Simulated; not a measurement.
# AlGaN₂: a line through an energy map

One line of a two-coordinate grid on AlGaN2 (P-4m2, No. 115; 4 atoms in the cell): amplitude of mode 5 (252 cm⁻¹) is varied, at amplitude of mode 4 (252 cm⁻¹) = −0.119 Å.

Program: an electronic-structure code. Level of theory: DFT PBEsol, scalar-relativistic, plane waves, PAW. These are calculated values, not measurements.

1 further run of the same task is left out (set aside as unsound or not needed).

## 1. The system as given

It takes space group P-4m2 (No. 115, tetragonal). Conventional cell: a = 3.143 Å, b = 3.143 Å, c = 4.423 Å, α = 90.00°, β = 90.00°, γ = 90.00°. Al (site symmetry -4m2) has 4 N at 1.90 Å as nearest neighbours. Ga (site symmetry -4m2) is surrounded by 4 N at 1.95 Å. N (site symmetry 2mm) is surrounded by 2 Al at 1.90 Å and 2 Ga at 1.95 Å.

Structure file:

```cif
data_structure
_symmetry_space_group_name_H-M 'P-4m2'
_symmetry_Int_Tables_number 115
_cell_length_a 3.1427
_cell_length_b 3.1427
_cell_length_c 4.4229
_cell_angle_alpha 90.000
_cell_angle_beta 90.000
_cell_angle_gamma 90.000
_cell_volume 43.68
loop_
_atom_site_label
_atom_site_type_symbol
_atom_site_symmetry_multiplicity
_atom_site_Wyckoff_symbol
_atom_site_fract_x
_atom_site_fract_y
_atom_site_fract_z
_atom_site_occupancy
Al1 Al 1 c 0.50000 0.50000 0.50000 1
Ga1 Ga 1 a 0.00000 0.00000 0.00000 1
N1 N 2 g 0.50000 0.00000 0.73965 1
```

It goes back to an entry of the Materials Project, which need not be the stable form.

It is the result of an earlier relaxation at this level (volume 10.92 Å³/atom; gap on the mesh: 2.78 eV).

## 2. The scan

The energy is mapped over two normal modes frozen in (zone-centre modes of the cell shown).

First coordinate, amplitude of mode 4 (252 cm⁻¹), largest displacement: 11 values from −0.149 Å. Second coordinate, amplitude of mode 5 (252 cm⁻¹), largest displacement: 11 values from −0.149 Å.

Nothing else is relaxed (the cell and all other modes fixed). Energies count from the relaxed high-symmetry cell. Points are written as (first, second).

The modes come from a phonon run on the reference cell, made beforehand.

Displacement patterns for an amplitude of 1 (Å):

| atom | x1 | y1 | z1 | x2 | y2 | z2 |
| --- | --- | --- | --- | --- | --- | --- |
| Al1 | 1.000 | 0.000 | 0.000 | 0.000 | 1.000 | 0.000 |
| Ga2 | -0.540 | 0.000 | 0.000 | 0.000 | -0.540 | 0.000 |
| N3 | -0.100 | 0.000 | 0.000 | 0.000 | 0.863 | 0.000 |
| N4 | 0.863 | 0.000 | 0.000 | 0.000 | -0.100 | 0.000 |

## 3. Point (−0.119 Å, −0.119 Å)

File input.yaml:

```yaml
crystal:
  lattice:
    - [3.1426533583, 0.0, 0.0]
    - [0.0, 3.1426533583, 0.0]
    - [0.0, 0.0, 4.4229147126]
  atoms:
    - { symbol: Al, position: [0.4620702679, 0.4620702679, 0.5] }
    - { symbol: Ga, position: [0.0204878554, 0.0204878554, 0.0] }
    - { symbol: "N", position: [0.5038010084, -0.0327202786, 0.7396491362] }
    - { symbol: "N", position: [-0.0327202786, 0.5038010084, 0.2603508638] }
basis:
  ecutwfc: 520.0
kpoints:
  mp_grid: { grid: [8, 8, 6] }
hamiltonian:
  xc: pbesol
scf:
  occupations: { method: gaussian, width: 0.05 }
output:
  forces: true
  stress: true
  eigenvalues: true
  write_density: true
  write_potential: true
  elf: true
  volumetric_format: npy
```

Command:

```sh
$ dft run input.yaml --threads 1 --pin off --max-ram 2048MiB --backend cpu --events-out ev --progress --plain --runs-dir out
```

Output:

```text
Warning: RAYON_NUM_THREADS=1 ignored (pool sized by the plan → 1); use --threads N
Engine: dft, aarch64-unknown-linux-gnu
Pseudopotentials: kind: paw
Pseudopotential: Al, paw, valence charge 3, recommended cutoff 420 eV (normal), Al.paw
Pseudopotential: Ga, paw, valence charge 13, recommended cutoff 420 eV (normal), Ga.paw
Pseudopotential: N, paw, valence charge 5, recommended cutoff 420 eV (normal), N.paw
Functional definition: PBEsol
  exchange = pbesol_x
  correlation = pbesol_c
Crystal: 4 atoms, lattice volume = 43.682 Å³
Basis set: ecut = 520 eV, 1181 PW (Γ), exchange–correlation on 48×48×72 points (8 copies of the dense FFT grid, shifted against one another)
Bands: 17, of which v1, the nominal top of the filled ones, is band 13 counted from 1 (12 counted from 0)
Symmetry: 2 space group operations
Space group: C2 (ITA 5), of the structure as read, at distance tolerance 3.5e-5 Å
k-points: 114 of 384 (time reversal used)
Non-local potential: Al, projectors of the file, l = 0: 2, l = 1: 2, l = 2: 1
Non-local potential: Ga, projectors of the file, l = 0: 2, l = 1: 2, l = 2: 3, l = 3: 1
Non-local potential: N, projectors of the file, l = 0: 2, l = 1: 2, l = 2: 1
PAW form: soft (Blöchl's): semilocal exchange-correlation on the pseudo side does not see the compensation charge
PAW frozen core: Al, regenerated for the run's functional, and the local potential with it (the file was generated under x = pbe(κ = 0.804, μ = 0.2195149727645171), c = pbe(β = 0.06672455060314922))
PAW frozen core: Ga, regenerated for the run's functional, and the local potential with it (the file was generated under x = pbe(κ = 0.804, μ = 0.2195149727645171), c = pbe(β = 0.06672455060314922))
PAW frozen core: N, regenerated for the run's functional, and the local potential with it (the file was generated under x = pbe(κ = 0.804, μ = 0.2195149727645171), c = pbe(β = 0.06672455060314922))
PAW one-centre angular grid: Al, 110 points (default); XC on 64 Gauss nodes
PAW one-centre angular grid: Ga, 590 points (default); XC on 64 Gauss nodes
PAW one-centre angular grid: N, 110 points (default); XC on 64 Gauss nodes
Initial density: superposition of atomic densities (neutral atoms: chi_scale 0, normalization atom), corrected by the library's trained network
Initial wavefunctions: pseudopotential atomic-orbital guess
Functional: x = pbesol(κ = 0.804, μ = 0.12345679012345678), c = pbesol(β = 0.046)
SCF iter   1: F=—  HF=-5028.581280 eV  |F-HF|=—  |Δ(HF+E_count)|=         —  Δρ=1.12e-2  dr2=5.64e-2  ethr=1.77e-3  ⟨swp⟩=5.4  Hψ=9756  notcnv=0
preconditioner: auto → none  [insulator: Δε(μ)=2.603 eV  Ē_g=15.439 eV  σ=0.050 eV  W_gap=1.00  n_scr=14 (ndim 8)  ℏωp=28.6 eV  f_vac=0.000  D(μ)=0.00/eV (n_scr^D=0)  ε∞_Penn≈4.4]
SCF iter   2: F=—  HF=-5028.565699 eV  |F-HF|=—  |Δ(HF+E_count)|=   1.56e-2  Δρ=1.82e-3  dr2=1.57e-3  ethr=2.17e-4  ⟨swp⟩=2.7  Hψ=4343  notcnv=0
SCF iter   3: F=—  HF=-5028.565305 eV  |F-HF|=—  |Δ(HF+E_count)|=   3.94e-4  Δρ=6.61e-4  dr2=7.21e-5  ethr=6.04e-6  ⟨swp⟩=2.1  Hψ=2679  notcnv=0
SCF iter   4: F=—  HF=-5028.565316 eV  |F-HF|=—  |Δ(HF+E_count)|=   1.04e-5  Δρ=1.85e-4  dr2=7.86e-6  ethr=2.77e-7  ⟨swp⟩=2.2  Hψ=3041  notcnv=0
SCF iter   5: F=—  HF=-5028.565312 eV  |F-HF|=—  |Δ(HF+E_count)|=   3.21e-6  Δρ=2.64e-5  dr2=1.47e-7  ethr=3.02e-8  ⟨swp⟩=2.0  Hψ=3392  notcnv=0
SCF iter   6: F=-5028.565312 eV  HF=-5028.565312 eV  |F-HF|=2.87e-9  |Δ(HF+E_count)|=   1.33e-8  Δρ=4.55e-6  dr2=7.96e-9  ethr=3.85e-10  ⟨swp⟩=8.0  Hψ=13210  notcnv=0
SCF 1 converged in 6 iterations: F = -5028.565312 eV  dr2 = 7.96e-9
SCF converged after 6 iterations
Free energy (F): -5028.565312 eV
Harris-Foulkes:  -5028.565312 eV  (|F-HF|=2.87e-9)
Internal energy: -5028.565312 eV  (E = F + TS)
E sigma→0 (E₀):  -5028.565312 eV
Fermi energy:    9.633071 eV
--- Per-component energies (eV) ---
  E_band       = -1.818201
  E_kinetic    = 404.533290
  E_local      = -2464.096746  (includes V_loc(G=0)·N_el)
  E_nonlocal   = 531.571872
  E_hartree    = 1113.890053
  E_xc         = -228.176542
  E_vxc        = -241.054500  (∫ρ·V_xc dr)
  E_paw        = -2653.749218  (= ΣΔE_a)
  E_vpaw       = -460.553710  (= ΣTr[D̂ρ^β])
  E_aug_tail   = 0.000003  (compensation charges beyond the density's cutoff)
  E_ewald      = -1733.476340
  E_core_change = 0.938314  (= ΣΔE_core)
  E_smearing   = -0.000000  (= −TS)
  E_closure    = -0.000000  (closes the sum)
  Σ components = -5028.565312   (vs F -5028.565312, Δ=0.00e0)
--- Forces (eV/Å), atoms counted from 1 ---
  atom   1  Al     0.74226354     0.74226354     0.00000000
  atom   2  Ga    -1.01379365    -1.01379365     0.00000000
  atom   3  N     -0.06455708     0.33608716    -0.01642363
  atom   4  N      0.33608716    -0.06455708     0.01642363
  max |Σ_I F_I| component: 2.84e-8 eV/Å
--- Stress (GPa, compression-positive) ---
       -0.934990      -0.424701      -1.358745
       -0.424701      -0.934990       1.358745
       -1.358721       1.358721       1.071481
  P = ⅓ Tr σ = -0.2662 GPa (-2.662 kbar)
--- Band table (eV; the first three rows and the last of 114) ---
  k-point 0: bands = ["-7.2004", "-5.7658", "-4.7633", "-4.7563", "-4.7213", "-4.5675", "-3.4047", "2.7373", "5.9755", "6.0150", "8.0943", "8.2752", "8.2905", "10.9756", "11.6336", "15.7149", "19.2929"]
  k-point 1: bands = ["-7.0803", "-5.8005", "-4.7659", "-4.7533", "-4.7195", "-4.5674", "-3.6571", "3.0682", "6.0956", "6.1349", "7.4932", "8.0964", "8.1166", "11.5222", "12.0798", "15.8522", "18.9131"]
  k-point 2: bands = ["-6.7560", "-5.9374", "-4.7701", "-4.7435", "-4.7086", "-4.5673", "-4.1541", "3.8428", "6.3576", "6.4360", "6.5076", "7.6626", "7.6835", "12.5514", "13.0271", "16.1463", "17.7977"]
  k-point 113: bands = ["-5.8222", "-5.7670", "-4.7667", "-4.6021", "-4.5912", "-3.1585", "-3.0857", "3.0917", "3.9084", "4.3114", "4.8955", "5.0831", "5.1496", "14.1842", "14.2046", "17.2115", "18.7232"]
```

Run time: 12 s. Hardware: 1 thread of Arm Neoverse V2, shared host; peak memory 0.39 GiB.

Axes a, b and c in the maps are those of this run's conventional cell (a, b, c = 4.444, 4.444, 4.423 Å).

Density in a lattice plane of the grid's cell (edges 4.44 and 4.42 Å, at 0.000 of the third edge), which holds Al and Ga.

Values in e/Å³, 12 rows by 12 columns:
```
12.31  6.45  0.97  0.28  0.12  0.07  0.06  0.08  0.13  0.22  0.48  2.50
 1.01  0.79  0.43  0.26  0.17  0.11  0.10  0.14  0.22  0.29  0.35  0.56
 0.24  0.26  0.27  0.27  0.23  0.17  0.16  0.23  0.31  0.33  0.29  0.24
 0.11  0.14  0.20  0.25  0.24  0.17  0.16  0.26  0.32  0.29  0.20  0.13
 0.06  0.08  0.14  0.20  0.17  0.08  0.08  0.17  0.24  0.20  0.12  0.08
 0.05  0.07  0.12  0.17  0.11  0.06  0.06  0.11  0.19  0.15  0.09  0.06
 0.06  0.08  0.14  0.20  0.17  0.08  0.08  0.17  0.24  0.20  0.12  0.08
 0.11  0.14  0.20  0.25  0.24  0.17  0.16  0.26  0.32  0.29  0.20  0.13
 0.24  0.26  0.27  0.27  0.23  0.17  0.16  0.23  0.31  0.33  0.29  0.24
 1.01  0.79  0.43  0.26  0.17  0.11  0.10  0.14  0.22  0.29  0.35  0.56
12.31  6.45  0.97  0.28  0.12  0.07  0.06  0.08  0.13  0.22  0.48  2.50
48.00 23.00  1.88  0.30  0.11  0.06  0.04  0.06  0.10  0.20  0.62  7.23
```
Columns run along the first of these edges and rows up along the second, over one cell in 12 and 12 even steps from the bottom left corner. Atoms in the plane (fractional): Al at (0.46, 0.50), Ga at (0.02, 0.00).

ELF in the same plane.

Ten even steps from '0' (0.01) to '9' (0.68):
```
000123221100000112222210
001233332100001233433221
222334443211113456654322
223345665321135688875432
223456776532246899986432
122457887531257999976421
112346776410136898764311
001234553100003666532110
000122320000000233211000
000112210000000122110000
000122320000000233211000
001234553100003666532110
112346776410136898764311
122457887531257999976421
223456776532246899986432
223345665321135688875432
222334443211113456654322
001233332100001233433221
000123221100000112222210
210022221000000011222200
```
Columns run along the first of these edges and rows up along the second, over one cell in 24 and 20 even steps from the bottom left corner. Atoms in the plane (fractional): Al at (0.46, 0.50), Ga at (0.02, 0.00).

Both are smooth fields of the valence electrons: close to the nuclei they are not physical.

Outside the cores ELF peaks at 0.90 on the N–Al line, 0.8 Å from N; 0.84 on the N–Ga line, 0.7 Å from N; 0.82 in the shell around N, 0.7 Å from N.

On the map this point reads 190 meV.

## 4. The run at (−0.119 Å, −0.089 Å)

File input.yaml:

```yaml
crystal:
  lattice:
    - [3.1426533583, 0.0, 0.0]
    - [0.0, 3.1426533583, 0.0]
    - [0.0, 0.0, 4.4229147126]
  atoms:
    - { symbol: Al, position: [0.4620702679, 0.4715527009, 0.5] }
    - { symbol: Ga, position: [0.0204878554, 0.0153658916, 0.0] }
    - { symbol: "N", position: [0.5038010084, -0.024540209, 0.7396491362] }
    - { symbol: "N", position: [-0.0327202786, 0.5028507563, 0.2603508638] }
basis:
  ecutwfc: 520.0
kpoints:
  mp_grid: { grid: [8, 8, 6] }
hamiltonian:
  xc: pbesol
scf:
  occupations: { method: gaussian, width: 0.05 }
output:
  forces: true
  stress: true
  eigenvalues: true
```

Command:

```sh
$ dft run input.yaml --threads 1 --pin off --max-ram 2048MiB --backend cpu --events-out ev --progress --plain --runs-dir out
```

Output:

```text
Warning: RAYON_NUM_THREADS=1 ignored (pool sized by the plan → 1); use --threads N
[... 8 set-up lines as earlier in the session ...]
Crystal: 4 atoms, lattice volume = 43.682 Å³
Basis set: ecut = 520 eV, 1181 PW (Γ), exchange–correlation on 48×48×72 points (8 copies of the dense FFT grid, shifted against one another)
Bands: 17, of which v1, the nominal top of the filled ones, is band 13 counted from 1 (12 counted from 0)
Symmetry: 1 space group operations
Space group: P1 (ITA 1), of the structure as read, at distance tolerance 3.5e-5 Å
k-points: 196 of 384 (time reversal used)
[... 13 set-up lines as earlier in the session ...]
SCF iter   1: F=—  HF=-5028.622512 eV  |F-HF|=—  |Δ(HF+E_count)|=         —  Δρ=1.12e-2  dr2=5.60e-2  ethr=1.77e-3  ⟨swp⟩=5.3  Hψ=16712  notcnv=0
preconditioner: auto → none  [insulator: Δε(μ)=2.613 eV  Ē_g=15.458 eV  σ=0.050 eV  W_gap=1.00  n_scr=14 (ndim 8)  ℏωp=28.6 eV  f_vac=0.000  D(μ)=0.00/eV (n_scr^D=0)  ε∞_Penn≈4.4]
SCF iter   2: F=—  HF=-5028.607038 eV  |F-HF|=—  |Δ(HF+E_count)|=   1.55e-2  Δρ=1.80e-3  dr2=1.54e-3  ethr=2.15e-4  ⟨swp⟩=2.7  Hψ=7481  notcnv=0
SCF iter   3: F=—  HF=-5028.606652 eV  |F-HF|=—  |Δ(HF+E_count)|=   3.86e-4  Δρ=6.56e-4  dr2=7.12e-5  ethr=5.91e-6  ⟨swp⟩=2.1  Hψ=4583  notcnv=0
SCF iter   4: F=—  HF=-5028.606651 eV  |F-HF|=—  |Δ(HF+E_count)|=   9.31e-7  Δρ=1.83e-4  dr2=7.76e-6  ethr=2.74e-7  ⟨swp⟩=2.2  Hψ=5220  notcnv=0
SCF iter   5: F=—  HF=-5028.606648 eV  |F-HF|=—  |Δ(HF+E_count)|=   3.28e-6  Δρ=2.63e-5  dr2=1.46e-7  ethr=2.99e-8  ⟨swp⟩=2.0  Hψ=5836  notcnv=0
SCF iter   6: F=-5028.606648 eV  HF=-5028.606648 eV  |F-HF|=2.85e-9  |Δ(HF+E_count)|=   1.21e-8  Δρ=4.60e-6  dr2=8.12e-9  ethr=3.85e-10  ⟨swp⟩=5.0  Hψ=15624  notcnv=0
SCF 1 converged in 6 iterations: F = -5028.606648 eV  dr2 = 8.12e-9
SCF converged after 6 iterations
Free energy (F): -5028.606648 eV
Harris-Foulkes:  -5028.606648 eV  (|F-HF|=2.85e-9)
Internal energy: -5028.606648 eV  (E = F + TS)
E sigma→0 (E₀):  -5028.606648 eV
Fermi energy:    9.646040 eV
--- Per-component energies (eV) ---
  E_band       = -1.798366
  E_kinetic    = 404.620437
  E_local      = -2465.261746  (includes V_loc(G=0)·N_el)
  E_nonlocal   = 531.599661
  E_hartree    = 1114.472993
  E_xc         = -228.188764
  E_vxc        = -241.072146  (∫ρ·V_xc dr)
  E_paw        = -2653.802156  (= ΣΔE_a)
  E_vpaw       = -460.632087  (= ΣTr[D̂ρ^β])
  E_aug_tail   = 0.000004  (compensation charges beyond the density's cutoff)
  E_ewald      = -1732.985391
  E_core_change = 0.938314  (= ΣΔE_core)
  E_smearing   = -0.000000  (= −TS)
  E_closure    = 0.000000  (closes the sum)
  Σ components = -5028.606648   (vs F -5028.606648, Δ=0.00e0)
--- Forces (eV/Å), atoms counted from 1 ---
  atom   1  Al     0.74340397     0.55820101     0.01955044
  atom   2  Ga    -1.02941254    -0.75874032     0.06078649
  atom   3  N     -0.05329579     0.24950266    -0.05329167
  atom   4  N      0.33930440    -0.04896359    -0.02704401
  max |Σ_I F_I| component: 1.25e-6 eV/Å
--- Stress (GPa, compression-positive) ---
       -0.751871      -0.322873      -1.396220
       -0.322873      -0.716833       1.021606
       -1.396194       1.021588       0.840452
  P = ⅓ Tr σ = -0.2094 GPa (-2.094 kbar)
--- Band table (eV; the first three rows and the last of 196) ---
  k-point 0: bands = ["-7.1991", "-5.7692", "-4.7555", "-4.7498", "-4.7133", "-4.5577", "-3.3966", "2.7347", "5.9684", "5.9989", "8.0882", "8.2688", "8.2978", "10.9943", "11.6547", "15.7300", "19.3301"]
  k-point 1: bands = ["-7.0792", "-5.8032", "-4.7578", "-4.7480", "-4.7110", "-4.5576", "-3.6497", "3.0663", "6.0891", "6.1193", "7.4900", "8.0917", "8.1198", "11.5410", "12.1004", "15.8695", "18.9259"]
  k-point 2: bands = ["-6.7561", "-5.9374", "-4.7617", "-4.7416", "-4.6988", "-4.5575", "-4.1473", "3.8410", "6.3622", "6.4287", "6.4928", "7.6581", "7.6795", "12.5766", "13.0477", "16.1676", "17.8061"]
  k-point 195: bands = ["-5.8138", "-5.7688", "-4.7579", "-4.5945", "-4.5810", "-3.1466", "-3.0913", "3.0808", "3.9105", "4.3058", "4.9106", "5.0680", "5.1367", "14.2227", "14.2437", "17.1950", "18.7634"]
```

Wall time 14 s (1 thread of Arm Neoverse V2, shared host); peak memory 0.47 GiB.

On the map this point reads 149 meV.

## 5. Grid point (−0.119 Å, −0.060 Å)

File input.yaml:

```yaml
crystal:
  lattice:
    - [3.1426533583, 0.0, 0.0]
    - [0.0, 3.1426533583, 0.0]
    - [0.0, 0.0, 4.4229147126]
  atoms:
    - { symbol: Al, position: [0.4620702679, 0.4810351339, 0.5] }
    - { symbol: Ga, position: [0.0204878554, 0.0102439277, 0.0] }
    - { symbol: "N", position: [0.5038010084, -0.0163601393, 0.7396491362] }
    - { symbol: "N", position: [-0.0327202786, 0.5019005042, 0.2603508638] }
basis:
  ecutwfc: 520.0
kpoints:
  mp_grid: { grid: [8, 8, 6] }
hamiltonian:
  xc: pbesol
scf:
  occupations: { method: gaussian, width: 0.05 }
output:
  forces: true
  stress: true
  eigenvalues: true
```

Command:

```sh
$ dft run input.yaml --threads 1 --pin off --max-ram 2048MiB --backend cpu --events-out ev --progress --plain --runs-dir out
```

Output:

```text
Warning: RAYON_NUM_THREADS=1 ignored (pool sized by the plan → 1); use --threads N
[... 8 set-up lines as earlier in the session ...]
Crystal: 4 atoms, lattice volume = 43.682 Å³
Basis set: ecut = 520 eV, 1181 PW (Γ), exchange–correlation on 48×48×72 points (8 copies of the dense FFT grid, shifted against one another)
Bands: 17, of which v1, the nominal top of the filled ones, is band 13 counted from 1 (12 counted from 0)
[... 2 set-up lines as earlier in the session ...]
k-points: 196 of 384 (time reversal used)
[... 13 set-up lines as earlier in the session ...]
SCF iter   1: F=—  HF=-5028.651926 eV  |F-HF|=—  |Δ(HF+E_count)|=         —  Δρ=1.12e-2  dr2=5.56e-2  ethr=1.77e-3  ⟨swp⟩=5.3  Hψ=16691  notcnv=0
preconditioner: auto → none  [insulator: Δε(μ)=2.617 eV  Ē_g=15.472 eV  σ=0.050 eV  W_gap=1.00  n_scr=14 (ndim 8)  ℏωp=28.6 eV  f_vac=0.000  D(μ)=0.00/eV (n_scr^D=0)  ε∞_Penn≈4.4]
SCF iter   2: F=—  HF=-5028.636523 eV  |F-HF|=—  |Δ(HF+E_count)|=   1.54e-2  Δρ=1.78e-3  dr2=1.51e-3  ethr=2.14e-4  ⟨swp⟩=2.7  Hψ=7438  notcnv=0
SCF iter   3: F=—  HF=-5028.636142 eV  |F-HF|=—  |Δ(HF+E_count)|=   3.81e-4  Δρ=6.52e-4  dr2=7.03e-5  ethr=5.82e-6  ⟨swp⟩=2.1  Hψ=4588  notcnv=0
SCF iter   4: F=—  HF=-5028.636143 eV  |F-HF|=—  |Δ(HF+E_count)|=   9.91e-7  Δρ=1.81e-4  dr2=7.67e-6  ethr=2.70e-7  ⟨swp⟩=2.2  Hψ=5233  notcnv=0
SCF iter   5: F=—  HF=-5028.636140 eV  |F-HF|=—  |Δ(HF+E_count)|=   3.31e-6  Δρ=2.62e-5  dr2=1.46e-7  ethr=2.95e-8  ⟨swp⟩=2.0  Hψ=5835  notcnv=0
SCF iter   6: F=-5028.636140 eV  HF=-5028.636140 eV  |F-HF|=2.87e-9  |Δ(HF+E_count)|=   1.09e-8  Δρ=4.59e-6  dr2=8.08e-9  ethr=3.85e-10  ⟨swp⟩=5.0  Hψ=15645  notcnv=0
SCF 1 converged in 6 iterations: F = -5028.636140 eV  dr2 = 8.08e-9
SCF converged after 6 iterations
Free energy (F): -5028.636140 eV
Harris-Foulkes:  -5028.636140 eV  (|F-HF|=2.87e-9)
Internal energy: -5028.636140 eV  (E = F + TS)
E sigma→0 (E₀):  -5028.636140 eV
Fermi energy:    9.657240 eV
--- Per-component energies (eV) ---
  E_band       = -1.783893
  E_kinetic    = 404.683331
  E_local      = -2466.102649  (includes V_loc(G=0)·N_el)
  E_nonlocal   = 531.619848
  E_hartree    = 1114.893699
  E_xc         = -228.197580
  E_vxc        = -241.084858  (∫ρ·V_xc dr)
  E_paw        = -2653.840243  (= ΣΔE_a)
  E_vpaw       = -460.688432  (= ΣTr[D̂ρ^β])
  E_aug_tail   = 0.000004  (compensation charges beyond the density's cutoff)
  E_ewald      = -1732.630864
  E_core_change = 0.938314  (= ΣΔE_core)
  E_smearing   = -0.000000  (= −TS)
  E_closure    = 0.000000  (closes the sum)
  Σ components = -5028.636140   (vs F -5028.636140, Δ=0.00e0)
--- Forces (eV/Å), atoms counted from 1 ---
  atom   1  Al     0.74423533     0.37284321     0.03369234
  atom   2  Ga    -1.04074662    -0.50502412     0.10465440
  atom   3  N     -0.04507443     0.16507787    -0.08013628
  atom   4  N      0.34158587    -0.03289686    -0.05820812
  max |Σ_I F_I| component: 2.34e-6 eV/Å
--- Stress (GPa, compression-positive) ---
       -0.616573      -0.217383      -1.423702
       -0.217383      -0.561835       0.682389
       -1.423674       0.682376       0.677204
  P = ⅓ Tr σ = -0.1671 GPa (-1.671 kbar)
--- Band table (eV; the first three rows and the last of 196) ---
  k-point 0: bands = ["-7.1982", "-5.7717", "-4.7496", "-4.7454", "-4.7074", "-4.5506", "-3.3907", "2.7328", "5.9635", "5.9871", "8.0838", "8.2604", "8.3068", "11.0077", "11.6701", "15.7415", "19.3661"]
  k-point 1: bands = ["-7.0785", "-5.8051", "-4.7515", "-4.7448", "-4.7047", "-4.5506", "-3.6442", "3.0649", "6.0851", "6.1074", "7.4878", "8.0844", "8.1261", "11.5546", "12.1153", "15.8826", "18.9347"]
  k-point 2: bands = ["-6.7563", "-5.9372", "-4.7550", "-4.7411", "-4.6918", "-4.5505", "-4.1423", "3.8397", "6.3665", "6.4234", "6.4813", "7.6523", "7.6793", "12.5946", "13.0626", "16.1836", "17.8123"]
  k-point 195: bands = ["-5.8091", "-5.7687", "-4.7515", "-4.5893", "-4.5734", "-3.1360", "-3.0973", "3.0729", "3.9120", "4.3017", "4.9251", "5.0510", "5.1300", "14.2484", "14.2744", "17.1824", "18.7950"]
```

Run time: 14 s. Hardware: 1 thread of Arm Neoverse V2, shared host; peak memory 0.47 GiB.

That is 120 meV from the zero.

(Part 1 of 2 ends here.)
